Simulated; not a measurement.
# GaP₂ (quartet): one geometry, many settings

Aim: run GaP₂ (quartet) at one geometry under a spread of methods and options, and see what each costs and gives.

Computed with an electronic-structure code, Gaussian basis. Level: the settings change from run to run.

35 further runs of the same task are left out: 24 that didn't finish, 11 set aside as unsound or not needed.

## Step 1: What is computed

The geometry is a PBE0/def2-TZVP stationary point (not a proven minimum). No spin-orbit coupling is included. The filled d shell of Ga may be among the frozen orbitals whatever the setting's name suggests; the logs give the count.

3 atoms, charge 0, spin multiplicity 4.

Atoms are counted from 1 here; the program's logs count them from 0.

Bond lengths: P1–Ga2 2.203 Å, Ga2–P3 2.203 Å. Angles: P1–Ga2–P3 180.0°.

## Step 2: CASSCF(5,6)/cc-pVDZ

Input file in.yaml:

```yaml
crystal:
  periodic: [false, false, false]
  atoms:
    - {symbol: P, position_ang: [0.000000, 0.000000, 2.203300]}
    - {symbol: Ga, position_ang: [0.000000, 0.000000, 0.000000]}
    - {symbol: P, position_ang: [0.000000, 0.000000, -2.203300]}
basis:
  gaussian: {orbitals: cc-pVDZ}
magnetization: {spin_polarized: false, initial_magnetization: 3}
correlation: {active_space: {window: {electrons: 5, orbitals: 6}}}
scf: {lower_state_search: light}
output: {forces: true}
```

The run is started by

```
> dft run in.yaml --threads 1 --pin off --events-out ev --progress --plain --max-ram 2393MiB
```

The program printed:

```text
Functional definition: HF
  name "HF"
  cite "Fock, Z. Phys. 61, 126 (1930) doi:10.1007/BF01340294"
  parent pbe
  exchange = exact_x
  correlation = 0
708 factors; integrals over basis functions are off by at most 5.9e-4 eV
mean field evaluation 1: about -70874.6468 eV, gradient 9.3e0 eV
mean field evaluation 2: about -70874.7392 eV, gradient 9.7e0 eV
mean field evaluation 4: about -70875.4234 eV, gradient 1.7e0 eV
mean field evaluation 8: about -70875.4567 eV, gradient 1.7e-1 eV
mean field evaluation 16: about -70875.4571 eV, gradient 8.9e-5 eV
mean field evaluation 32: about -70875.7834 eV, gradient 1.4e-1 eV
mean field evaluation 64: about -70871.8747 eV, gradient 1.6e1 eV
mean field evaluation 96: about -70875.6042 eV, gradient 2.9e0 eV
mean field -70875.78369145 eV, -2604.6370093293 hartree, gradient 1.9e-6 eV, S^2 3.750000; 10 other end points of the search recorded, 0 dependent functions left out
reference -70875.78369145 eV, -2604.6370093293 hartree; 32, 29 occupied and 31, 34 virtual orbitals, 708 factors
state -70876.51303294 eV, -2604.6638121347 hartree
the calculation of the forces begins
Total energy: -70876.51303294 eV, -2604.6638121347 hartree
Atom 0 at     0.000000     0.000000     2.203300 Å, force     0.000000    -0.000000     0.364085 eV/Å
Atom 1 at     0.000000     0.000000     0.000000 Å, force    -0.000000     0.000000    -0.000000 eV/Å
Atom 2 at     0.000000     0.000000    -2.203300 Å, force     0.000000    -0.000000    -0.364085 eV/Å
Dipole moment:     0.000000     0.000000    -0.000000 e Å
```

Run time: 29 s. Hardware: 1 thread of Intel Xeon at 2.50GHz, shared host.

From the report: 90 determinants; active occupations 1.87, 1.01, 0.99, 0.98, 0.11, 0.02.

## Step 3: MP2 on ROHF/6-31G*

Input file in.yaml:

```yaml
crystal:
  periodic: [false, false, false]
  atoms:
    - {symbol: P, position_ang: [0.000000, 0.000000, 2.203300]}
    - {symbol: Ga, position_ang: [0.000000, 0.000000, 0.000000]}
    - {symbol: P, position_ang: [0.000000, 0.000000, -2.203300]}
basis:
  gaussian: {orbitals: "6-31G*", fitting: {mean_field: def2-universal-jkfit}}
magnetization: {spin_polarized: false, initial_magnetization: 3}
correlation: {method: mp2, electrons: outside_noble_gas}
```

Same command.

The program printed (excerpt; [...] marks lines left out):

```text
Functional definition: HF
  name "HF"
  cite "Fock, Z. Phys. 61, 126 (1930) doi:10.1007/BF01340294"
  parent pbe
[...]
522 factors; integrals over basis functions are off by at most 4.4e-2 eV
[...]
mean field -70867.96959316 eV, -2604.3498465135 hartree, gradient 3.5e-6 eV, S^2 3.750000; 8 other end points of the search recorded, 0 dependent functions left out
[...]
24 core orbitals not correlated: weight in the atoms' cores, before any rotation towards them, 0.994 or more for the frozen orbitals, at most 0.005 for the correlated occupied ones
reference -70867.96959316 eV, -2604.3498465135 hartree; 8, 5 occupied and 41, 44 virtual orbitals, 522 factors
second order -5.65927912 eV of doubles, -0.13717823 eV of singles
Total energy: -70873.76605051 eV, -2604.5628623922 hartree
```

It took 43 s on 1 thread of Intel Xeon at 2.50GHz, shared host.

## Step 4: MP2 on UHF/cc-pVDZ

Input file in.yaml:

```yaml
crystal:
  periodic: [false, false, false]
  atoms:
    - {symbol: P, position_ang: [0.000000, 0.000000, 2.203300]}
    - {symbol: Ga, position_ang: [0.000000, 0.000000, 0.000000]}
    - {symbol: P, position_ang: [0.000000, 0.000000, -2.203300]}
basis:
  gaussian: {orbitals: cc-pVDZ}
magnetization: {spin_polarized: true, initial_magnetization: 3}
correlation: {method: mp2, electrons: outside_noble_gas}
output: {forces: true}
```

Launched as before.

The program printed (excerpt; [...] marks lines left out):

```text
Functional definition: HF
  name "HF"
  cite "Fock, Z. Phys. 61, 126 (1930) doi:10.1007/BF01340294"
  parent pbe
[...]
708 factors; integrals over basis functions are off by at most 5.9e-4 eV
[...]
mean field -70876.32628064 eV, -2604.6569491139 hartree, gradient 2.9e-6 eV, S^2 4.112360; 9 other end points of the search recorded, 0 dependent functions left out
24 core orbitals not correlated: weight in the atoms' cores, before any rotation towards them, 0.996 or more for the frozen orbitals, at most 0.006 for the correlated occupied ones
reference -70876.32628064 eV, -2604.6569491139 hartree; 8, 5 occupied and 31, 34 virtual orbitals, 708 factors
second order -5.53605076 eV of doubles, -0.00000000 eV of singles
[...]
Total energy: -70881.86233140 eV, -2604.8603952269 hartree
Atom 0 at     0.000000     0.000000     2.203300 Å, force    -0.000000    -0.000000     0.471076 eV/Å
Atom 1 at     0.000000     0.000000     0.000000 Å, force     0.000000     0.000000    -0.000000 eV/Å
Atom 2 at     0.000000     0.000000    -2.203300 Å, force    -0.000000    -0.000000    -0.471076 eV/Å
Dipole moment:    -0.000000    -0.000000     0.000000 e Å
```

Wall time 18 s (1 thread of Intel Xeon at 2.50GHz, shared host).

From the report: ⟨S²⟩ of the determinant 4.112 (pure quartet: 3.75).

## Step 5: HF/6-31G

Changes to in.yaml since step 4:

```diff
@@ -7,5 +7,5 @@
 basis:
-  gaussian: {orbitals: cc-pVDZ}
+  gaussian: {orbitals: 6-31G}
 magnetization: {spin_polarized: true, initial_magnetization: 3}
-correlation: {method: mp2, electrons: outside_noble_gas}
-output: {forces: true}
+hamiltonian: {xc: hf}
+output: {forces: true, orbitals: {seedname: orbitals}}
```

Launched as before.

The program printed (excerpt; [...] marks lines left out):

```text
Functional definition: HF
  name "HF"
  cite "Fock, Z. Phys. 61, 126 (1930) doi:10.1007/BF01340294"
  parent pbe
[...]
530 factors; integrals over basis functions are off by at most 1.5e-4 eV
[...]
mean field -70866.22348186 eV, -2604.2856781069 hartree, gradient 4.1e-5 eV, S^2 4.116187; 0 other end points of the search recorded, 0 dependent functions left out
[...]
reference -70866.22348186 eV, -2604.2856781069 hartree; 32, 29 occupied and 23, 26 virtual orbitals, 530 factors
Total energy: -70866.22348186 eV, -2604.2856781069 hartree
Atom 0 at     0.000000     0.000000     2.203300 Å, force    -0.000000     0.000000     1.261563 eV/Å
Atom 1 at     0.000000     0.000000     0.000000 Å, force     0.000000    -0.000000     0.000000 eV/Å
Atom 2 at     0.000000     0.000000    -2.203300 Å, force    -0.000000     0.000000    -1.261563 eV/Å
Dipole moment:     0.000000    -0.000000    -0.000000 e Å
```

Run time: 12 s. Hardware: 1 thread of Intel Xeon at 2.50GHz, shared host.

From the report: ⟨S²⟩ of the determinant 4.116 (pure quartet: 3.75).

## Step 6: BCCD(T) on UHF/6-31G*

Changes to in.yaml since step 5:

```diff
@@ -7,5 +7,4 @@
 basis:
-  gaussian: {orbitals: 6-31G}
+  gaussian: {orbitals: "6-31G*", fitting: {mean_field: def2-universal-jkfit}}
 magnetization: {spin_polarized: true, initial_magnetization: 3}
-hamiltonian: {xc: hf}
-output: {forces: true, orbitals: {seedname: orbitals}}
+correlation: {method: bccd_t, electrons: outside_noble_gas, diis_vectors: 2}
```

Same command.

The program printed (excerpt; [...] marks lines left out):

```text
Functional definition: HF
  name "HF"
  cite "Fock, Z. Phys. 61, 126 (1930) doi:10.1007/BF01340294"
  parent pbe
[...]
522 factors; integrals over basis functions are off by at most 4.4e-2 eV
[...]
mean field -70868.51397377 eV, -2604.3698521322 hartree, gradient 2.7e-6 eV, S^2 4.124321; 15 other end points of the search recorded, 0 dependent functions left out
determinant -70868.51397377 eV, -2604.3698521322 hartree, with singles and doubles -70875.01462771 eV, -2604.6087467579 hartree
determinant -70866.69564673 eV, -2604.3030298458 hartree, with singles and doubles -70873.76820773 eV, -2604.5629416686 hartree
determinant -70866.50506104 eV, -2604.2960259509 hartree, with singles and doubles -70873.67440975 eV, -2604.5594946562 hartree
determinant -70866.44214568 eV, -2604.2937138541 hartree, with singles and doubles -70873.15484507 eV, -2604.5404010064 hartree
determinant -70865.85867905 eV, -2604.2722718509 hartree, with singles and doubles -70871.75393145 eV, -2604.4889183808 hartree
determinant -70865.28460175 eV, -2604.2511748992 hartree, with singles and doubles -70871.49816197 eV, -2604.4795190255 hartree
24 core orbitals not correlated: weight in the atoms' cores, before any rotation towards them, 0.995 or more for the frozen orbitals, at most 0.006 for the correlated occupied ones
reference -70868.51397377 eV, -2604.3698521322 hartree; 8, 5 occupied and 41, 44 virtual orbitals, 522 factors
second order -5.23393105 eV of doubles, -0.00000000 eV of singles
cycle   1  -6.47345841 eV  change    2.7e-2 eV  update   2.4e-2
[...]
cycle  16  -6.46531188 eV  change    1.1e-6 eV  update   3.9e-6
perturbative correction -0.35472420 eV, -0.0130358740 hartree
Total energy: -70875.33400986 eV, -2604.6204838353 hartree
```

Run time: 88 s. Hardware: 1 thread of Intel Xeon at 2.50GHz, shared host.

From the report: ⟨S²⟩ of the determinant 4.124 (pure quartet: 3.75); correlation -6.8200 eV; largest double amplitude 0.11.

## Step 7: MP2 on UHF/def2-SVP

Input file in.yaml:

```yaml
crystal:
  periodic: [false, false, false]
  atoms:
    - {symbol: P, position_ang: [0.000000, 0.000000, 2.203300]}
    - {symbol: Ga, position_ang: [0.000000, 0.000000, 0.000000]}
    - {symbol: P, position_ang: [0.000000, 0.000000, -2.203300]}
basis:
  gaussian: {orbitals: def2-SVP}
magnetization: {spin_polarized: true, initial_magnetization: 3}
hamiltonian: {pseudopotentials: {relativity: scalar}}
correlation: {method: mp2, electrons: outside_noble_gas}
```

The command is unchanged.

The program printed (excerpt; [...] marks lines left out):

```text
Functional definition: HF
  name "HF"
  cite "Fock, Z. Phys. 61, 126 (1930) doi:10.1007/BF01340294"
  parent pbe
[...]
635 factors; integrals over basis functions are off by at most 5.6e-4 eV
[...]
mean field -71313.91001481 eV, -2620.7378547400 hartree, gradient 3.0e-6 eV, S^2 4.117265; 9 other end points of the search recorded, 0 dependent functions left out
24 core orbitals not correlated: weight in the atoms' cores, before any rotation towards them, 0.994 or more for the frozen orbitals, at most 0.007 for the correlated occupied ones
reference -71313.91001481 eV, -2620.7378547400 hartree; 8, 5 occupied and 36, 39 virtual orbitals, 635 factors
second order -5.48430072 eV of doubles, -0.00000000 eV of singles
Total energy: -71319.39431553 eV, -2620.9393990740 hartree
Relativity: scalar
```

Wall time 15 s (1 thread of Intel Xeon at 2.50GHz, shared host).

From the report: ⟨S²⟩ of the determinant 4.117 (pure quartet: 3.75).

## Step 8: CCSD on UHF/def2-mTZVP

Input file in.yaml:

```yaml
crystal:
  periodic: [false, false, false]
  atoms:
    - {symbol: P, position_ang: [0.000000, 0.000000, 2.203300]}
    - {symbol: Ga, position_ang: [0.000000, 0.000000, 0.000000]}
    - {symbol: P, position_ang: [0.000000, 0.000000, -2.203300]}
basis:
  gaussian: {orbitals: def2-mTZVP}
magnetization: {spin_polarized: true, initial_magnetization: 3}
correlation: {method: ccsd, electrons: outside_noble_gas}
scf: {lower_state_search: full}
output: {forces: true}
```

The command is unchanged.

The program printed (excerpt; [...] marks lines left out):

```text
Functional definition: HF
  name "HF"
  cite "Fock, Z. Phys. 61, 126 (1930) doi:10.1007/BF01340294"
  parent pbe
[...]
675 factors; integrals over basis functions are off by at most 7.8e-4 eV
[...]
mean field -70877.10749778 eV, -2604.6856583146 hartree, gradient 2.6e-6 eV, S^2 4.118251; 19 other end points of the search recorded, 0 dependent functions left out
determinant -70877.10749778 eV, -2604.6856583146 hartree, with singles and doubles -70883.79675918 eV, -2604.9314841366 hartree
determinant -70875.30584095 eV, -2604.6194486470 hartree, with singles and doubles -70882.56184738 eV, -2604.8861019651 hartree
determinant -70875.15821239 eV, -2604.6140233975 hartree, with singles and doubles -70882.49633624 eV, -2604.8836944752 hartree
determinant -70875.10487698 eV, -2604.6120633576 hartree, with singles and doubles -70882.00638455 eV, -2604.8656890828 hartree
determinant -70873.97133049 eV, -2604.5704062924 hartree, with singles and doubles -70880.45316589 eV, -2604.8086093498 hartree
24 core orbitals not correlated: weight in the atoms' cores, before any rotation towards them, 0.994 or more for the frozen orbitals, at most 0.007 for the correlated occupied ones
reference -70877.10749778 eV, -2604.6856583146 hartree; 8, 5 occupied and 48, 51 virtual orbitals, 675 factors
second order -5.44710466 eV of doubles, -0.00000000 eV of singles
cycle   1  -6.68030949 eV  change   -1.4e-1 eV  update   2.0e-2
[...]
cycle  14  -6.70004462 eV  change    4.1e-8 eV  update   3.7e-7
[...]
Total energy: -70883.80754240 eV, -2604.9318804128 hartree
Atom 0 at     0.000000     0.000000     2.203300 Å, force    -0.000000    -0.000000     0.543915 eV/Å
Atom 1 at     0.000000     0.000000     0.000000 Å, force     0.000000    -0.000000     0.000004 eV/Å
Atom 2 at     0.000000     0.000000    -2.203300 Å, force     0.000000     0.000000    -0.543919 eV/Å
Dipole moment:    -0.000000     0.000000    -0.000001 e Å
```

Wall time 1.9 min (1 thread of Intel Xeon at 2.50GHz, shared host); peak memory 0.29 GiB.

From the report: ⟨S²⟩ of the determinant 4.118 (pure quartet: 3.75); correlation -6.7000 eV; T1 0.047; largest double amplitude 0.11.

## Step 9: The runs in one table

| level | correlated | functions | energy (eV) | time |
| --- | --- | --- | --- | --- |
| CASSCF(5,6)/cc-pVDZ |  | 63 | -70876.5130 | 29 s |
| MP2 on ROHF/6-31G* | outside noble gas | 73 | -70873.7661 | 43 s |
| MP2 on UHF/cc-pVDZ | outside noble gas | 63 | -70881.8623 | 18 s |
| HF/6-31G |  | 55 | -70866.2235 | 12 s |
| BCCD(T) on UHF/6-31G* | outside noble gas | 73 | -70875.3340 | 88 s |
| MP2 on UHF/def2-SVP (relativity set) | outside noble gas | 68 | -71319.3943 | 15 s |
| CCSD on UHF/def2-mTZVP | outside noble gas | 80 | -70883.8075 | 1.9 min |

## Step 10: Results

```
quantity                            value
    runs                                7
quickest                   HF/6-31G, 12 s
 slowest  CCSD on UHF/def2-mTZVP, 1.9 min
```

**Reading.** Total energies in different bases, with other cores or another treatment of relativity can't be set against each other. CCSD on UHF/def2-mTZVP took 9 times as long as HF/6-31G; the jobs differ in more than the method.
